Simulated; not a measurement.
# PBr3 (singlet): from a generated start to a stationary point

Aim: relax a generated start of PBr3 (singlet) and see which bonds hold.

Method: RKS PBE0/def2-TZVP; program: unnamed code, Gaussian basis.

### 1 The starting structure

4 atoms, charge 0, spin multiplicity 1.

Atoms are counted from 1 here; the program's logs count them from 0.

Bond lengths: P1–Br2 2.225 Å, P1–Br3 2.225 Å, P1–Br4 2.225 Å. Angles: Br2–P1–Br3 100.9°, Br2–P1–Br4 100.9°, Br3–P1–Br4 100.9°.

The start was built by rule and, where that kept it together, relaxed with GFN2-xTB. Sticks and bond lists go by distance. No spin-orbit coupling is included. 

### 2 Relaxation

in.yaml

```yaml
crystal:
  periodic: [false, false, false]
  atoms:
    - {symbol: P, position_ang: [0.001446, -0.000749, -0.896000]}
    - {symbol: Br, position_ang: [1.981137, 0.012041, 0.118963]}
    - {symbol: Br, position_ang: [-1.001190, 1.710003, 0.112729]}
    - {symbol: Br, position_ang: [-0.980508, -1.721754, 0.115631]}
basis:
  gaussian: {orbitals: def2-TZVP}
hamiltonian: {xc: pbe0}
relax: {f_tol: 0.004, max_steps: 80}
```

On the command line:

```console
$ dft run in.yaml --threads 1 --pin off --events-out ev --progress --plain --max-ram 2176MiB
```

The log of the run:

```text
Functional definition: PBE0
  name "PBE0"
  cite "Adamo & Barone, J. Chem. Phys. 110, 6158 (1999) doi:10.1063/1.478522"
  cite "Perdew, Burke & Ernzerhof, Phys. Rev. Lett. 77, 3865 (1996) doi:10.1103/PhysRevLett.77.3865"
  parent pbe
  parameter a = 0.25
  parameter kappa = 0.804
  parameter beta = 0.06672455060314922
  exchange = (1 - a)*pbe_x(kappa = kappa, mu = beta*pi^2/3) + a*exact_x
  correlation = pbe_c(beta = beta)
1521 factors; their error is unknown
mean field evaluation 1: about -219400.6267 eV, gradient 1.3e1 eV
mean field evaluation 2: about -219400.1412 eV, gradient 1.8e1 eV
mean field evaluation 4: about -219401.0217 eV, gradient 3.0e-1 eV
mean field evaluation 8: about -219401.0249 eV, gradient 3.6e-2 eV
mean field evaluation 16: about -219402.3374 eV, gradient 1.7e-4 eV
mean field -219402.33743642 eV, -8062.8871845428 hartree, gradient 2.4e-5 eV, S^2 0.000000; 0 other end points of the search recorded, 0 dependent functions left out
the calculation of the forces begins
reference -219402.33746224 eV, -8062.8871854915 hartree; 60, 60 occupied and 121, 121 virtual orbitals, 1521 factors
relax step   1: F+E_penalty+E_count = -219402.33743642 eV  Δ(F+E_penalty+E_count) = +0.000e0 eV  max|allowed force component| = 1.129e-1 eV/Å  Δτ_max = 0.0000 Å  (29 SCF iters, accepted)
these checks for a lower state are left out or cut short: starts, cluster_reference, orbital_swaps, neighbouring_geometries, increment
1521 factors; their error is unknown
mean field -219402.33770749 eV, -8062.8871945043 hartree, gradient 6.8e-6 eV, S^2 0.000000; 0 other end points of the search recorded, 0 dependent functions left out
the calculation of the forces begins
reference -219402.33773336 eV, -8062.8871954552 hartree; 60, 60 occupied and 121, 121 virtual orbitals, 1521 factors
relax step   2: F+E_penalty+E_count = -219402.33770749 eV  Δ(F+E_penalty+E_count) = -2.711e-4 eV  max|allowed force component| = 5.700e-2 eV/Å  Δτ_max = 0.0184 Å  (33 SCF iters, accepted)
these checks for a lower state are left out or cut short: starts, cluster_reference, orbital_swaps, neighbouring_geometries, increment
1521 factors; their error is unknown
mean field evaluation 32: about -219402.3383 eV, gradient 1.8e-3 eV
mean field -219402.33833220 eV, -8062.8872174621 hartree, gradient 5.5e-6 eV, S^2 0.000000; 0 other end points of the search recorded, 0 dependent functions left out
the calculation of the forces begins
reference -219402.33835804 eV, -8062.8872184118 hartree; 60, 60 occupied and 121, 121 virtual orbitals, 1521 factors
relax step   3: F+E_penalty+E_count = -219402.33833220 eV  Δ(F+E_penalty+E_count) = -6.247e-4 eV  max|allowed force component| = 1.308e-3 eV/Å  Δτ_max = 0.0078 Å  (33 SCF iters, accepted)
1521 factors; their error is unknown
mean field -219402.33833220 eV, -8062.8872174621 hartree, gradient 5.6e-6 eV, S^2 0.000000; 1 other end points of the search recorded, 0 dependent functions left out
the calculation of the forces begins
reference -219402.33835804 eV, -8062.8872184118 hartree; 60, 60 occupied and 121, 121 virtual orbitals, 1521 factors
Total energy: -219402.33835804 eV, -8062.8872184118 hartree
Atom 0 at     0.001422    -0.000740    -0.885477 Å, force    -0.000076     0.000000     0.001021 eV/Å
Atom 1 at     1.987067     0.012074     0.115468 Å, force    -0.001308    -0.000008    -0.000317 eV/Å
Atom 2 at    -1.004174     1.715096     0.109211 Å, force     0.000699    -0.001178    -0.000351 eV/Å
Atom 3 at    -0.983430    -1.726888     0.112122 Å, force     0.000685     0.001186    -0.000353 eV/Å
Dipole moment:     0.000086    -0.000060    -0.071351 e Å
```

Run time: 2.2 min. Hardware: 1 thread of Arm Neoverse N1, shared host; peak memory 0.62 GiB.

Relaxation path:

| step | energy from step 1 (eV) | largest force component (eV/Å) |
| --- | --- | --- |
| 1 | 0.0000 | 0.1129 |
| 2 | -0.0003 | 0.0570 |
| 3 | -0.0009 | 0.0013 |

Bonds that changed most:

| bond | before (Å) | after (Å) | change (Å) |
| --- | --- | --- | --- |
| P1–Br4 | 2.225 | 2.224 | -0.001 |
| P1–Br3 | 2.225 | 2.224 | -0.001 |
| P1–Br2 | 2.225 | 2.224 | -0.001 |

Mulliken charges at the end point, from the report:

| atom | value (e) |
| --- | --- |
| P1 | 0.34 |
| Br2 | -0.11 |
| Br3 | -0.11 |
| Br4 | -0.11 |

At the end: Bond lengths: P1–Br2 2.224 Å, P1–Br3 2.224 Å, P1–Br4 2.224 Å. Angles: Br2–P1–Br3 101.4°, Br2–P1–Br4 101.4°, Br3–P1–Br4 101.4°.

### 3 Summary of results

```
                  quantity            value
                     steps                3
             energy gained         0.001 eV
shift from the start (rms)          0.008 Å
              total energy  -219402.3384 eV
             dipole moment           0.34 D
```

In words: The bonds of the start are those of the end. No vibrations were run, so this is a stationary point, not a proven minimum, and this spin need not be the ground state's.
